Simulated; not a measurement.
# C3H3ClFGaO2: single points with varied inputs

Aim: run C3H3ClFGaO2 under a spread of inputs, and see what each costs and gives.

Computed with an electronic-structure code, Gaussian basis. Level: the settings change from run to run.

## 1. The molecule

The structure was relaxed beforehand with PBE0-D4 in a triple-zeta def2 set.

SMILES `[F][Ga-]1([Cl])[O]C=CC=[O+]1`, 11 atoms, charge 0, spin multiplicity 1.

Atoms are counted from 1 here; the program's logs count them from 0.

Bond lengths: F1–Ga2 1.746 Å, Ga2–Cl3 2.125 Å, Ga2–O4 1.903 Å, Ga2–O8 1.903 Å, O4–C5 1.268 Å, C5–C6 1.389 Å, C5–H9 1.094 Å, C6–C7 1.389 Å, C6–H10 1.081 Å, C7–O8 1.268 Å, C7–H11 1.094 Å. Angles: F1–Ga2–Cl3 120.1°, F1–Ga2–O4 107.5°, F1–Ga2–O8 107.5°, Cl3–Ga2–O4 111.3°, Cl3–Ga2–O8 111.3°, O4–Ga2–O8 96.4°, Ga2–O4–C5 122.9°, O4–C5–C6 127.1°, O4–C5–H9 114.8°, C6–C5–H9 118.1°, C5–C6–C7 123.5°, C5–C6–H10 118.2°, C7–C6–H10 118.2°, C6–C7–O8 127.1°, C6–C7–H11 118.1°, O8–C7–H11 114.8°, Ga2–O8–C7 122.9°.

## 2. PBE/6-31G*

Options: density fitting with def2-universal-jkfit, a grid of angular degree 23, the search for lower states set to off.

File in.yaml:

```yaml
crystal:
  periodic: [false, false, false]
  atoms:
    - {symbol: F, position_ang: [-1.436948, -2.609735, -0.193978]}
    - {symbol: Ga, position_ang: [-0.742102, -1.230697, -1.009675]}
    - {symbol: Cl, position_ang: [-0.825829, -1.092643, -3.128696]}
    - {symbol: O, position_ang: [-1.443665, 0.334754, -0.185634]}
    - {symbol: C, position_ang: [-0.745012, 1.101508, 0.543269]}
    - {symbol: C, position_ang: [0.602394, 0.966055, 0.851318]}
    - {symbol: C, position_ang: [1.396145, -0.072490, 0.382180]}
    - {symbol: O, position_ang: [1.039508, -1.026797, -0.372451]}
    - {symbol: H, position_ang: [-1.285647, 1.955808, 0.962127]}
    - {symbol: H, position_ang: [1.057770, 1.708830, 1.490866]}
    - {symbol: H, position_ang: [2.448687, -0.091694, 0.681072]}
basis:
  gaussian: {orbitals: "6-31G*", fitting: {mean_field: def2-universal-jkfit}, final_grid: {core_spheres: 8, valence_spheres: 7, degree: 23}}
hamiltonian: {xc: {name: PBE}}
scf: {lower_state_search: off}
output: {forces: true}
```

The run is started by

```bash
$ dft run in.yaml --threads 2 --pin off --events-out ev --progress --plain --max-ram 32768MiB --backend cpu
```

The program printed, cut to the lines that bear on the results:

```text
Functional definition: PBE
  name "PBE"
  cite "Perdew, Burke & Ernzerhof, Phys. Rev. Lett. 77, 3865 (1996) doi:10.1103/PhysRevLett.77.3865"
  parent pbe
[...]
904 factors; integrals over basis functions are off by at most 8.1e-2 eV
[...]
mean field -74843.48909169 eV, -2750.4474933806 hartree, gradient 3.6e-6 eV, S^2 0.000000; 0 other end points of the search recorded, 0 dependent functions left out
[...]
reference -74843.48914227 eV, -2750.4474952393 hartree; 47, 47 occupied and 103, 103 virtual orbitals, 904 factors
Total energy: -74843.48914227 eV, -2750.4474952393 hartree
Atom 0 at    -1.436948    -2.609735    -0.193978 Å, force    -0.149317    -0.293182     0.151862 eV/Å
Atom 1 at    -0.742102    -1.230697    -1.009675 Å, force    -0.164090    -0.288459    -0.075929 eV/Å
Atom 2 at    -0.825829    -1.092643    -3.128696 Å, force    -0.014546     0.037844    -0.469135 eV/Å
Atom 3 at    -1.443665     0.334754    -0.185634 Å, force    -1.140270    -0.333960    -0.607232 eV/Å
Atom 4 at    -0.745012     1.101508     0.543269 Å, force     0.364401     0.632479     0.545402 eV/Å
Atom 5 at     0.602394     0.966055     0.851318 Å, force     0.123504     0.202428     0.170303 eV/Å
Atom 6 at     1.396145    -0.072490     0.382180 Å, force     0.400388     0.612421     0.541825 eV/Å
Atom 7 at     1.039508    -1.026797    -0.372451 Å, force     0.255506    -1.098883    -0.711816 eV/Å
Atom 8 at    -1.285647     1.955808     0.962127 Å, force    -0.210342     0.285179     0.131075 eV/Å
Atom 9 at     1.057770     1.708830     1.490866 Å, force     0.168574     0.275091     0.235692 eV/Å
Atom 10 at     2.448687    -0.091694     0.681072 Å, force     0.366192    -0.030958     0.087953 eV/Å
Dipole moment:     0.506139     0.832620     0.659106 e Å
Checks for a lower state left out: stability, starts, cluster_reference, orbital_swaps, neighbouring_geometries, increment
```

Run time: 1.1 s. Hardware: 2 threads of AMD EPYC 7R13, shared host.

Largest force 1.334 eV/Å, dipole 5.65 D.

## 3. wB97X/cc-pVTZ-DK

Set apart from the defaults: density fitting with def2-universal-jkfit.

Edit in.yaml of step 2 so:

```diff
@@ -15,5 +15,4 @@
 basis:
-  gaussian: {orbitals: "6-31G*", fitting: {mean_field: def2-universal-jkfit}, final_grid: {core_spheres: 8, valence_spheres: 7, degree: 23}}
-hamiltonian: {xc: {name: PBE}}
-scf: {lower_state_search: off}
+  gaussian: {orbitals: cc-pVTZ-DK, fitting: {mean_field: def2-universal-jkfit}}
+hamiltonian: {xc: {name: wB97X}}
 output: {forces: true}
```

The run is started by

```bash
$ dft run in.yaml --threads 2 --pin off --events-out ev --progress --plain --max-ram 32768MiB --backend cuda --devices 0, --max-vram 18GiB
```

The program printed, cut to the lines that bear on the results:

```text
Functional definition: wB97X
  name "wB97X"
  cite "Chai & Head-Gordon, J. Chem. Phys. 128, 084106 (2008) doi:10.1063/1.2834918"
  cite "Becke, J. Chem. Phys. 107, 8554 (1997) doi:10.1063/1.475007"
[...]
  # The coefficients of nought are those of the uniform gas.
[...]
      + exact_x_lr(omega)
[...]
      + integral(e_c_pw_opposite_spin*poly(b97_u_opposite, 1, cos1, cos2, cos3, cos4))
904 factors; integrals over basis functions are off by at most 9.0e-1 eV
904 factors; integrals over basis functions are off by at most 1.9e-6 eV
[...]
mean field -75441.72950366 eV, -2772.4324230185 hartree, gradient 6.8e-5 eV, S^2 0.000000; 0 other end points of the search recorded, 0 dependent functions left out
[...]
reference -75441.72946317 eV, -2772.4324215308 hartree; 47, 47 occupied and 252, 252 virtual orbitals, 904 factors
Total energy: -75441.72946317 eV, -2772.4324215308 hartree
[...]
Atom 1 at    -0.742102    -1.230697    -1.009675 Å, force    -0.002364     0.012652    -0.120813 eV/Å
Atom 2 at    -0.825829    -1.092643    -3.128696 Å, force     0.000764    -0.020689     0.160793 eV/Å
Atom 3 at    -1.443665     0.334754    -0.185634 Å, force    -0.027879    -0.072186    -0.056672 eV/Å
Atom 4 at    -0.745012     1.101508     0.543269 Å, force     0.022248     0.085584     0.069821 eV/Å
Atom 5 at     0.602394     0.966055     0.851318 Å, force     0.050257     0.082212     0.071782 eV/Å
Atom 6 at     1.396145    -0.072490     0.382180 Å, force     0.068158     0.060219     0.065502 eV/Å
Atom 7 at     1.039508    -1.026797    -0.372451 Å, force    -0.052118    -0.058640    -0.054533 eV/Å
Atom 8 at    -1.285647     1.955808     0.962127 Å, force     0.024848    -0.063081    -0.037556 eV/Å
Atom 9 at     1.057770     1.708830     1.490866 Å, force    -0.029375    -0.047947    -0.041265 eV/Å
Atom 10 at     2.448687    -0.091694     0.681072 Å, force    -0.070508    -0.010854    -0.030059 eV/Å
Dipole moment:     0.540894     0.897307     0.649659 e Å
```

Wall time 9.5 s (1 × H100 (card shared with other runs) with 2 threads of AMD EPYC 7R13, shared host); peak host memory 0.88 GiB.

Largest force 0.162 eV/Å, dipole 5.92 D.

## 4. revPBE0/STO-3G

Options: multiplicity 3, density fitting with cc-pVTZ-jkfit, D3(BJ) dispersion, high accuracy, the search for lower states set to off.

Edit in.yaml of step 3 so:

```diff
@@ -15,4 +15,7 @@
 basis:
-  gaussian: {orbitals: cc-pVTZ-DK, fitting: {mean_field: def2-universal-jkfit}}
-hamiltonian: {xc: {name: wB97X}}
+  gaussian: {orbitals: STO-3G, fitting: {mean_field: cc-pVTZ-jkfit}}
+magnetization: {spin_polarized: true, initial_magnetization: 2}
+hamiltonian: {xc: {name: revPBE0}, dispersion: d3bj}
+accuracy: high
+scf: {lower_state_search: off}
 output: {forces: true}
```

The run is started by

```bash
$ dft run in.yaml --threads 2 --pin off --events-out ev --progress --plain --max-ram 32768MiB --backend cpu
```

The program printed, cut to the lines that bear on the results:

```text
Functional definition: revPBE0
  name "revPBE0"
  cite "Zhang & Yang, Phys. Rev. Lett. 80, 890 (1998) doi:10.1103/PhysRevLett.80.890"
  cite "Adamo & Barone, J. Chem. Phys. 110, 6158 (1999) doi:10.1063/1.478522"
  cite "Perdew, Burke & Ernzerhof, Phys. Rev. Lett. 77, 3865 (1996) doi:10.1103/PhysRevLett.77.3865"
[...]
892 factors; integrals over basis functions are off by at most 1.7e-2 eV
[...]
mean field -73979.76599004 eV, -2718.7062548475 hartree, gradient 3.2e-8 eV, S^2 2.013401; 0 other end points of the search recorded, 0 dependent functions left out
[...]
reference -73979.76599259 eV, -2718.7062549414 hartree; 48, 46 occupied and 12, 14 virtual orbitals, 892 factors
Total energy: -73980.38165244 eV, -2718.7288800235 hartree
Atom 0 at    -1.436948    -2.609735    -0.193978 Å, force     0.775382     1.593659    -1.309237 eV/Å
[...]
Atom 2 at    -0.825829    -1.092643    -3.128696 Å, force    -0.098529    -0.254636     0.545563 eV/Å
Atom 3 at    -1.443665     0.334754    -0.185634 Å, force    -3.973781    -6.384632    -5.498256 eV/Å
Atom 4 at    -0.745012     1.101508     0.543269 Å, force     3.170986     4.633538     4.075468 eV/Å
Atom 5 at     0.602394     0.966055     0.851318 Å, force     0.113475     0.184708     0.168971 eV/Å
Atom 6 at     1.396145    -0.072490     0.382180 Å, force     2.675375     4.904274     4.111786 eV/Å
Atom 7 at     1.039508    -1.026797    -0.372451 Å, force    -3.882750    -6.433873    -5.504649 eV/Å
Atom 8 at    -1.285647     1.955808     0.962127 Å, force    -0.241645     0.308290     0.142322 eV/Å
Atom 9 at     1.057770     1.708830     1.490866 Å, force     0.240347     0.391443     0.341530 eV/Å
Atom 10 at     2.448687    -0.091694     0.681072 Å, force     0.403588    -0.045370     0.093932 eV/Å
Dipole moment:    -0.001168    -0.043660     0.302334 e Å
Checks for a lower state left out: stability, starts, cluster_reference, orbital_swaps, neighbouring_geometries, increment
```

Run time: 8 s. Hardware: 2 threads of AMD EPYC 7R13, shared host.

Largest force 9.316 eV/Å, dipole 1.47 D, ⟨S²⟩ 2.013.

## 5. LC-wPBE/aug-cc-pVTZ

Edit in.yaml of step 4 so:

```diff
@@ -15,7 +15,4 @@
 basis:
-  gaussian: {orbitals: STO-3G, fitting: {mean_field: cc-pVTZ-jkfit}}
-magnetization: {spin_polarized: true, initial_magnetization: 2}
-hamiltonian: {xc: {name: revPBE0}, dispersion: d3bj}
-accuracy: high
-scf: {lower_state_search: off}
+  gaussian: {orbitals: aug-cc-pVTZ}
+hamiltonian: {xc: {name: LC-wPBE}}
 output: {forces: true}
```

The run is started by

```bash
$ dft run in.yaml --threads 2 --pin off --events-out ev --progress --plain --max-ram 32768MiB --backend cuda --devices 0, --max-vram 18GiB
```

The program printed, cut to the lines that bear on the results:

```text
Functional definition: LC-wPBE
  name "LC-wPBE"
  cite "Vydrov & Scuseria, J. Chem. Phys. 125, 234109 (2006) doi:10.1063/1.2409292"
  cite "Heyd & Scuseria, J. Chem. Phys. 120, 7274 (2004) doi:10.1063/1.1668634"
  cite "Ernzerhof & Perdew, J. Chem. Phys. 109, 3313 (1998) doi:10.1063/1.476928"
  cite "Perdew, Burke & Ernzerhof, Phys. Rev. Lett. 77, 3865 (1996) doi:10.1103/PhysRevLett.77.3865"
  parent pbe
[...]
2208 factors; their error is unknown
899 factors; integrals over basis functions are off by at most 4.1e-5 eV
[...]
mean field -74864.31295902 eV, -2751.2127563901 hartree, gradient 7.7e-5 eV, S^2 0.000000; 0 other end points of the search recorded, 0 dependent functions left out
[...]
reference -74864.31295903 eV, -2751.2127563905 hartree; 47, 47 occupied and 407, 407 virtual orbitals, 2208 factors
Total energy: -74864.31295903 eV, -2751.2127563905 hartree
[...]
Atom 1 at    -0.742102    -1.230697    -1.009675 Å, force     0.044950     0.090038    -0.055916 eV/Å
Atom 2 at    -0.825829    -1.092643    -3.128696 Å, force     0.005027    -0.023048     0.234671 eV/Å
Atom 3 at    -1.443665     0.334754    -0.185634 Å, force     0.147738    -0.099193    -0.029245 eV/Å
Atom 4 at    -0.745012     1.101508     0.543269 Å, force     0.111551    -0.034643     0.011047 eV/Å
Atom 5 at     0.602394     0.966055     0.851318 Å, force    -0.023735    -0.038756    -0.030320 eV/Å
Atom 6 at     1.396145    -0.072490     0.382180 Å, force    -0.086971     0.074024     0.025127 eV/Å
Atom 7 at     1.039508    -1.026797    -0.372451 Å, force    -0.164894     0.072477    -0.005412 eV/Å
Atom 8 at    -1.285647     1.955808     0.962127 Å, force     0.019345    -0.057451    -0.033381 eV/Å
Atom 9 at     1.057770     1.708830     1.490866 Å, force    -0.024296    -0.039654    -0.034202 eV/Å
Atom 10 at     2.448687    -0.091694     0.681072 Å, force    -0.062376    -0.012695    -0.026911 eV/Å
Dipole moment:     0.553569     0.918375     0.664583 e Å
```

Run time: 9 s. Hardware: 1 × H100 (card shared with other runs) with 2 threads of AMD EPYC 7R13, shared host; peak host memory 1.1 GiB.

Largest force 0.236 eV/Å, dipole 6.06 D.

## 6. PBEsol/def2-TZVPP

This run has density fitting with def2-universal-jkfit, the search for lower states set to off.

Edit in.yaml of step 5 so:

```diff
@@ -15,4 +15,5 @@
 basis:
-  gaussian: {orbitals: aug-cc-pVTZ}
-hamiltonian: {xc: {name: LC-wPBE}}
+  gaussian: {orbitals: def2-TZVPP, fitting: {mean_field: def2-universal-jkfit}}
+hamiltonian: {xc: {name: PBEsol}}
+scf: {lower_state_search: off}
 output: {forces: true}
```

The command is unchanged.

The program printed, cut to the lines that bear on the results:

```text
Functional definition: PBEsol
  name "PBEsol"
  cite "Perdew et al., Phys. Rev. Lett. 100, 136406 (2008) doi:10.1103/PhysRevLett.100.136406"
  cite "Perdew, Burke & Ernzerhof, Phys. Rev. Lett. 77, 3865 (1996) doi:10.1103/PhysRevLett.77.3865"
  parent pbesol
[...]
904 factors; integrals over basis functions are off by at most 1.6e0 eV
[...]
mean field -74763.95244298 eV, -2747.5245754524 hartree, gradient 2.9e-6 eV, S^2 0.000000; 0 other end points of the search recorded, 0 dependent functions left out
[...]
reference -74763.95248950 eV, -2747.5245771618 hartree; 47, 47 occupied and 271, 271 virtual orbitals, 904 factors
Total energy: -74763.95248950 eV, -2747.5245771618 hartree
Atom 0 at    -1.436948    -2.609735    -0.193978 Å, force    -0.075129    -0.149664     0.091636 eV/Å
Atom 1 at    -0.742102    -1.230697    -1.009675 Å, force     0.028383     0.074451    -0.162330 eV/Å
Atom 2 at    -0.825829    -1.092643    -3.128696 Å, force    -0.000988    -0.001327    -0.003611 eV/Å
Atom 3 at    -1.443665     0.334754    -0.185634 Å, force    -0.499759    -0.294410    -0.343701 eV/Å
Atom 4 at    -0.745012     1.101508     0.543269 Å, force     0.300522     0.168474     0.203561 eV/Å
Atom 5 at     0.602394     0.966055     0.851318 Å, force    -0.059328    -0.096451    -0.081799 eV/Å
Atom 6 at     1.396145    -0.072490     0.382180 Å, force     0.005379     0.329975     0.224940 eV/Å
Atom 7 at     1.039508    -1.026797    -0.372451 Å, force    -0.021094    -0.556511    -0.379343 eV/Å
Atom 8 at    -1.285647     1.955808     0.962127 Å, force    -0.197651     0.291631     0.138528 eV/Å
Atom 9 at     1.057770     1.708830     1.490866 Å, force     0.153940     0.251129     0.215730 eV/Å
Atom 10 at     2.448687    -0.091694     0.681072 Å, force     0.365725    -0.017298     0.096390 eV/Å
Dipole moment:     0.512156     0.851334     0.602665 e Å
Checks for a lower state left out: stability, starts, cluster_reference, orbital_swaps, neighbouring_geometries, increment
```

Wall time 9 s (1 × H100 (card shared with other runs) with 2 threads of AMD EPYC 7R13, shared host).

Largest force 0.674 eV/Å, dipole 5.58 D.

[end of part 1 of 2]
